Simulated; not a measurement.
# Si2Mo: stress in a strained cell

Aim: deform Si2Mo (equal xx and yy strain of +1 %) and compute stress, forces and field gradients with LAPW, PAW and all-electron datasets made for the crystal.

Computed with an electronic-structure code (DFT PBE, scalar-relativistic, unless a step's input says otherwise).

## (1) The system as given

Symmetry: I4/mmm, No. 139, tetragonal system. Conventional cell: a = 3.200 Å, b = 3.200 Å, c = 7.861 Å, α = 90.00°, β = 90.00°, γ = 90.00°. Around Si (site symmetry 4mm) lie 5 Si at 2.61 to 2.63 Å and 5 Mo at 2.62 Å. Mo (site symmetry 4/mmm) is surrounded by 10 Si at 2.62 Å.

Structure file:

```
Si Mo
1.0
    -1.60000    1.60000    3.93050
     1.60000   -1.60000    3.93050
     1.60000    1.60000   -3.93050
Si Mo
2 1
Direct
  0.33300 0.33300 0.00000
  0.66700 0.66700 0.00000
  0.00000 0.00000 0.00000
```

Atoms are numbered in the order of the input: Si1, Si2, Mo3.

## (2) The deformed structure

Space group I4/mmm before, I4/mmm after.

## (3) LAPW, all electrons

The input, input.yaml:

```yaml
crystal:
  lattice:
    - [-1.616, 1.616, 3.9305]
    - [1.616, -1.616, 3.9305]
    - [1.616, 1.616, -3.9305]
  atoms:
    - { symbol: Si, position: [0.333, 0.333, 0.0] }
    - { symbol: Si, position: [0.667, 0.667, 0.0] }
    - { symbol: Mo, position: [0.0, 0.0, 0.0] }
kpoints:
  mp_grid: { grid: [12, 12, 16] }
  band_path:
    path:
      - [0.0, 0.0, 0.0]
      - [0.0, 0.0, 0.5]
      - [0.25, 0.25, 0.25]
      - [0.0, 0.5, 0.0]
      - [0.0, 0.0, 0.0]
      - [0.5, 0.5, -0.5]
      - [0.2922597691, 0.7077402309, -0.2922597691]
      - [-0.2922597691, 0.2922597691, 0.2922597691]
      - [0.0, 0.0, 0.0]
    npoints: 5
scf:
  occupations: { method: fermi_dirac, width: 0.03 }
hamiltonian:
  xc: pbe
  pseudopotentials: { kind: all_electron, lapw: { basis_error: 0.001 } }
output:
  forces: true
  stress: true
  eigenvalues: true
```

Command:

```sh
$ dft run input.yaml --threads 1 --pin off --max-ram 6144MiB --backend cpu --events-out ev --progress --plain --runs-dir out
```

Log (excerpt; [...] marks lines left out):

```text
Warning: crystal.symmetry: narrowed to the stabiliser of the k-point mesh — unitary ops 16 → 4; excluded 12 operations that carry a point of the 12×12×16 mesh (shift [0, 0, 0]) off the mesh (the run samples exactly the mesh kpoints.mp_grid names, as under crystal.symmetry.detect: false, [...]
LAPW: plane waves up to 7.641 Å⁻¹, error target 1.0e-3 eV per atom; small_component_spin mean_spin; Si in spheres of 1.171 Å, 12 of its electrons in bands, Dirac shells []; Mo in spheres of 1.447 Å, 24 of its electrons in bands, Dirac shells []
[...]
Pseudopotentials: kind: all_electron
Pseudopotential: Si, LAPW, valence charge 12, Koelling and Harmon's equation, gaussian nucleus
Pseudopotential: Mo, LAPW, valence charge 24, Koelling and Harmon's equation, gaussian nucleus
Functional definition: PBE
[...]
Crystal: 3 atoms, lattice volume = 41.057 Å³
Basis set: ecut = 222.4289926340283 eV, 309 PW (Γ), FFT grids on a1+a3, a2+a3, a3, exchange–correlation at level 2
Bands: 29, of which v1, the nominal top of the filled ones, is band 24 counted from 1 (23 counted from 0)
Symmetry: 4 space group operations
k-points: 632 of 2304
[...]
SCF iter   1: F=—  HF=-125964.718422 eV  |F-HF|=—  |Δ(HF+E_count)|=         —  Δρ=4.33e-2  dr2=9.29e-1  ethr=1.93e-3  ⟨swp⟩=2.0  Hψ=121611  notcnv=0
[...]
the basis was enlarged: its passes take 21.4 MiB over the memory plan, 1 of 1 planned eigensolver slots
[...]
SCF iter  10: F=-125963.858043 eV  HF=-125963.858043 eV  |F-HF|=2.12e-8  |Δ(HF+E_count)|=   6.13e-8  Δρ=3.73e-6  dr2=1.21e-8  ethr=5.63e-10  ⟨swp⟩=2.0  Hψ=51697  notcnv=0
[...]
NSCF: frozen V_eff on 41 k-points
SCF converged after 10 iterations
Free energy (F): -125963.858043 eV
[...]
E sigma→0 (E₀):  -125963.857689 eV
Entropy (-TS):   -0.000709 eV (-0.236 meV/atom)
Fermi energy:    17.709277 eV
[...]
--- Forces (eV/Å), atoms counted from 1 ---
  atom   1  Si     0.00075119     0.00075119     0.31265116
  atom   2  Si    -0.00075119    -0.00075119    -0.31265116
  atom   3  Mo    -0.00000000    -0.00000000     0.00000000
[...]
--- Stress (GPa, compression-positive) ---
       -2.362812      -0.001297      -0.005757
       -0.001297      -2.362812      -0.005757
       -0.005757      -0.005757      -0.365027
  P = ⅓ Tr σ = -1.6969 GPa (-16.969 kbar)
--- Band table (eV; the first three rows and the last of 632) ---
[...]
```

It took 93 s on 1 thread of Intel Xeon 6975P-C (Granite Rapids), shared host; peak memory 1.8 GiB.

This run gives: pressure -1.70 GPa; no gap; largest force 0.313 eV/Å.

## (4) Frozen-core PAW

The input, input.yaml:

```yaml
crystal:
  lattice:
    - [-1.616, 1.616, 3.9305]
    - [1.616, -1.616, 3.9305]
    - [1.616, 1.616, -3.9305]
  atoms:
    - { symbol: Si, position: [0.333, 0.333, 0.0] }
    - { symbol: Si, position: [0.667, 0.667, 0.0] }
    - { symbol: Mo, position: [0.0, 0.0, 0.0] }
kpoints:
  mp_grid: { grid: [12, 12, 16] }
scf:
  occupations: { method: fermi_dirac, width: 0.03 }
hamiltonian:
  xc: pbe
  pseudopotentials: { kind: paw }
output:
  forces: true
  stress: true
  eigenvalues: true
  efg: { contact_densities: true }
  write_density: true
  write_potential: true
  elf: true
  volumetric_format: npy
```

Command:

```sh
$ dft run input.yaml --threads 1 --pin off --max-ram 6144MiB --backend cpu --events-out ev --progress --plain --runs-dir out
```

Log (excerpt; [...] marks lines left out):

```text
Warning: crystal.symmetry: narrowed to the stabiliser of the k-point mesh — unitary ops 16 → 4; excluded 12 operations that carry a point of the 12×12×16 mesh (shift [0, 0, 0]) off the mesh (the run samples exactly the mesh kpoints.mp_grid names, as under crystal.symmetry.detect: false, [...]
Mo: output.efg is read without spin–orbit coupling, which moves field gradients at and beside such atoms by some per cent and up to a factor of two; PAW files take it under magnetization.noncollinear and magnetization.spin_orbit
[...]
Pseudopotentials: kind: paw
Pseudopotential: Si, paw, valence charge 4, recommended cutoff 420 eV (normal)
Pseudopotential: Mo, paw, valence charge 14, recommended cutoff 420 eV (normal)
Functional definition: PBE
[...]
Crystal: 3 atoms, lattice volume = 41.057 Å³
Basis set: ecut = 420 eV, 793 PW (Γ), exchange–correlation on 64×64×64 points (8 copies of the dense FFT grid, shifted against one another)
[...]
  atom   2  Si    -0.00075538    -0.00075538    -0.31305448
  atom   3  Mo    -0.00000000    -0.00000000     0.00000000
[...]
--- Stress (GPa, compression-positive) ---
       -2.392381      -0.001540      -0.005810
       -0.001540      -2.392381      -0.005810
       -0.005809      -0.005809      -0.400336
  P = ⅓ Tr σ = -1.7284 GPa (-17.284 kbar)
--- PAW observables at the nuclei: V_zz in 10²¹ V/m², potentials from the cell's mean, atoms counted from 1 ---
  atom   1  Si V_zz =    -1.282139   η = 0.0128   by run symmetry: allowed
            electrostatic potential = -1367.687384 V   contact ρ = 12810.768918 e/Å³
  atom   2  Si V_zz =    -1.282139   η = 0.0128   by run symmetry: allowed
            electrostatic potential = -1367.687384 V   contact ρ = 12810.768918 e/Å³
  atom   3  Mo V_zz =    -6.703125   η = 0.0109   by run symmetry: allowed
            electrostatic potential = -6357.418612 V   contact ρ = 595247.803778 e/Å³
--- Band table (eV; the first three rows and the last of 632) ---
  k-point 0: bands = ["-45.1513", "-19.2947", "-19.2165", "-19.2154", "2.3155", "9.4132", "12.2416", "12.6998", "12.9637", "12.9644", "15.9638", "18.5094", "18.7883", "19.1183", "19.1189"]
[...]
```

Run time: 15 s. Hardware: 1 thread of Intel Xeon 6975P-C (Granite Rapids), shared host; peak memory 0.7 GiB.

This run gives: pressure -1.73 GPa; no gap; largest force 0.313 eV/Å; Vzz Si1 -1.3, Mo3 -6.7 (10²¹ V/m²).

The fields are shown in the conventional cell of this run's space group, carried over from its grid by interpolation.

Density in a lattice plane of the grid's cell (edges 3.23 and 7.86 Å, at 0.000 of the third edge), which holds Si and Mo.

Ten even steps from '0' (0.06 e/Å³) to '9' (6.30 e/Å³):
```
9730000037
2100000001
0000000000
0000000000
0000000000
0000000000
0000000000
0000000000
0000000000
0000000000
0000000000
0000000000
0000000000
0000000000
0000000000
0000000000
0000000000
2100000001
9730000037
9951000159
```
Columns run along the first of these edges and rows up along the second, over one cell in 10 and 20 even steps from the bottom left corner. Atoms in the plane (fractional): Si at (0.00, 0.33), Si at (0.00, 0.67), Mo at (0.00, 0.00).

ELF in the same plane.

Ten even steps from '0' (0.11) to '9' (0.73):
```
9971141179
6521343125
2233333332
9974101479
8884101488
3245202542
5257535752
2488646884
6776545677
5555434555
6776545677
2488646884
5257535752
3245202542
8884101488
9974101479
2233333332
6521343125
9971141179
2782131287
```
Columns run along the first of these edges and rows up along the second, over one cell in 10 and 20 even steps from the bottom left corner. Atoms in the plane (fractional): Si at (0.00, 0.33), Si at (0.00, 0.67), Mo at (0.00, 0.00).

Both are smooth fields of the valence electrons: close to the nuclei they are not physical.

Outside the cores ELF peaks at 0.78 on the Si–Mo line, 0.8 Å from Si.

## (5) Datasets made for this crystal

Edit input.yaml of step 4 so:

```diff
@@ -15,3 +15,3 @@
   xc: pbe
-  pseudopotentials: { kind: paw }
+  pseudopotentials: { kind: all_electron, datasets: crystal }
 output:
@@ -21,5 +21 @@
   efg: { contact_densities: true }
-  write_density: true
-  write_potential: true
-  elf: true
-  volumetric_format: npy
```

Command:

```sh
$ dft run input.yaml --threads 1 --pin off --max-ram 6144MiB --backend cpu --events-out ev --progress --plain --runs-dir out
```

Log (excerpt; [...] marks lines left out):

```text
Warning: crystal.symmetry: narrowed to the stabiliser of the k-point mesh — unitary ops 16 → 4; excluded 12 operations that carry a point of the 12×12×16 mesh (shift [0, 0, 0]) off the mesh (the run samples exactly the mesh kpoints.mp_grid names, as under crystal.symmetry.detect: false, [...]
Mo: output.efg is read without spin–orbit coupling, which moves field gradients at and beside such atoms by some per cent and up to a factor of two; PAW files take it under magnetization.noncollinear and magnetization.spin_orbit
[...]
Pseudopotentials: kind: all_electron
Pseudopotential: Si, paw, valence charge 4, recommended cutoff 300 eV (normal), Koelling and Harmon's equation, gaussian nucleus
Pseudopotential: Mo, paw, valence charge 14, recommended cutoff 300 eV (normal), Koelling and Harmon's equation, gaussian nucleus
Functional definition: PBE
[...]
Crystal: 3 atoms, lattice volume = 41.057 Å³
[...]
  atom   2  Si    -0.00075108    -0.00075108    -0.31256235
  atom   3  Mo    -0.00000000    -0.00000000     0.00000000
[...]
--- Stress (GPa, compression-positive) ---
       -2.363204      -0.001283      -0.005763
       -0.001283      -2.363204      -0.005763
       -0.005763      -0.005763      -0.364275
  P = ⅓ Tr σ = -1.6969 GPa (-16.969 kbar)
  It holds what live shells' own plane waves past their cutoff add
--- PAW observables at the nuclei: V_zz in 10²¹ V/m², potentials from the cell's mean, atoms counted from 1 ---
  atom   1  Si V_zz =    -1.267799   η = 0.0128   by run symmetry: allowed
            electrostatic potential = -1367.578007 V   contact ρ = 12819.749081 e/Å³
  atom   2  Si V_zz =    -1.267799   η = 0.0128   by run symmetry: allowed
            electrostatic potential = -1367.578007 V   contact ρ = 12819.749081 e/Å³
  atom   3  Mo V_zz =    -6.745999   η = 0.0109   by run symmetry: allowed
            electrostatic potential = -6357.500268 V   contact ρ = 595301.910866 e/Å³
--- Band table (eV; the first three rows and the last of 632) ---
  k-point 0: bands = ["4.4101", "11.5071", "14.3348", "14.7951", "15.0587", "15.0593", "18.0597", "20.6025", "20.8848"]
[...]
```

It took 28 s on 1 thread of Intel Xeon 6975P-C (Granite Rapids), shared host; peak memory 1.2 GiB.

Result: pressure -1.70 GPa; no gap; largest force 0.313 eV/Å; Vzz Si1 -1.3, Mo3 -6.7 (10²¹ V/m²).

## (6) Side by side

Stress (GPa, compression positive):

```csv
method,xx,yy,zz,yz,xz,xy
LAPW,-2.36,-2.36,-0.37,-0.01,-0.01,0.00
PAW,-2.39,-2.39,-0.40,-0.01,-0.01,0.00
crystal datasets,-2.36,-2.36,-0.36,-0.01,-0.01,0.00
```

Forces (eV/Å):

```
atom  LAPW x  LAPW y  LAPW z   PAW x   PAW y   PAW z  crystal datasets x  crystal datasets y  crystal datasets z
 Si1   0.001   0.001   0.313   0.001   0.001   0.313               0.001               0.001               0.313
 Si2  -0.001  -0.001  -0.313  -0.001  -0.001  -0.313              -0.001              -0.001              -0.313
 Mo3   0.000   0.000   0.000   0.000   0.000   0.000               0.000               0.000               0.000
```

| method | pressure (GPa) | largest force (eV/Å) | Vzz Si1 (10²¹ V/m²) | Vzz Mo3 (10²¹ V/m²) | SCF cycles, all passes |
| --- | --- | --- | --- | --- | --- |
| LAPW | -1.70 | 0.313 | – | – | 10 |
| PAW | -1.73 | 0.313 | -1.28 | -6.70 | 6 |
| crystal datasets | -1.70 | 0.313 | -1.27 | -6.75 | 9 |

## (7) Outcome

| quantity | value |
| --- | --- |
| pressure | LAPW -1.70, PAW -1.73, crystal datasets -1.70 GPa |
| largest shear or deviatoric stress (LAPW) | 1.33 GPa |

What this shows: The largest part of the stress beyond the pressure is 1.33 GPa in size, in the zz component; the atoms are carried along and not relaxed. No run of the undeformed cell stands beside it, so the pressure holds what the given cell had before the change. PAW: stress within 0.04 GPa of LAPW, forces within 1 meV/Å. Crystal datasets: stress within 0.01 GPa of LAPW, forces within 1 meV/Å. The k mesh doesn't keep the crystal's whole symmetry, which leaves small spurious terms.
